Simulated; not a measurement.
Crystal: SrMg.

```
Sr Mg
1.0
     3.90000    0.00000    0.00000
     0.00000    3.90000    0.00000
     0.00000    0.00000    3.90000
Sr Mg
1 1
Direct
  0.50000 0.50000 0.50000
  0.00000 0.00000 0.00000
```

| Property | Result |
| --- | --- |
| Program | unnamed code |
| Task | relaxation of cell and atoms |
| Functional | LDA |
| Potentials or basis | built-in PAW |
| Cutoff | 420 eV (not typed: the program's choice for these potentials) |
| k mesh | 5 × 5 × 5 |
| Occupations | fermi-dirac, width 0.05 eV |
| Spin | spin-orbit coupling, no magnetisation |

At the start: volume 29.66 Å³/atom.

**Question.** Where does the relaxation end?

**Answer.** It ends after 5 steps and the volume is 33.28 Å³/atom (+12.2 %); space group Pm-3m (No. 221, to 0.05 Å).

Step by step:
| step | energy change (eV) | largest force (eV/Å) | volume (Å³) |
| --- | --- | --- | --- |
| 1 | 0.0000 | 0.0000 | 59.32 |
| 2 | -0.0658 | 0.0000 | 64.41 |
| 3 | -0.0712 | 0.0000 | 66.25 |
| 4 | -0.0713 | 0.0000 | 66.56 |
| 5 | -0.0715 | 0.0000 | 66.56 |

Final structure:
```yaml
crystal:
  lattice:
    - [4.05259, 0.00000, 0.00000]
    - [0.00000, 4.05259, 0.00000]
    - [0.00000, 0.00000, 4.05259]
  atoms:
    - { symbol: Sr, position: [0.50000, 0.50000, 0.50000] }
    - { symbol: Mg, position: [0.00000, 0.00000, 0.00000] }
```

Caveat: the plane-wave basis is chosen anew once the cell has moved, so the energies of steps on either side of that aren't comparable; the PAW data sets come from PBE, with cores solved anew for the run's functional, which leaves a small shift of forces and pressure.

The LDA cell relaxation with spin-orbit coupling behind this (2 atoms in its input) took 8.3 s of wall time on 2 threads of Arm Neoverse V1, with a peak memory of 0.37 GiB. The command was `dft run input.yaml --threads 2 --pin off --max-ram 5632MiB --backend cpu --events-out ev --progress --plain --runs-dir out`. The host was shared, so the time is rough. The program was a development build.
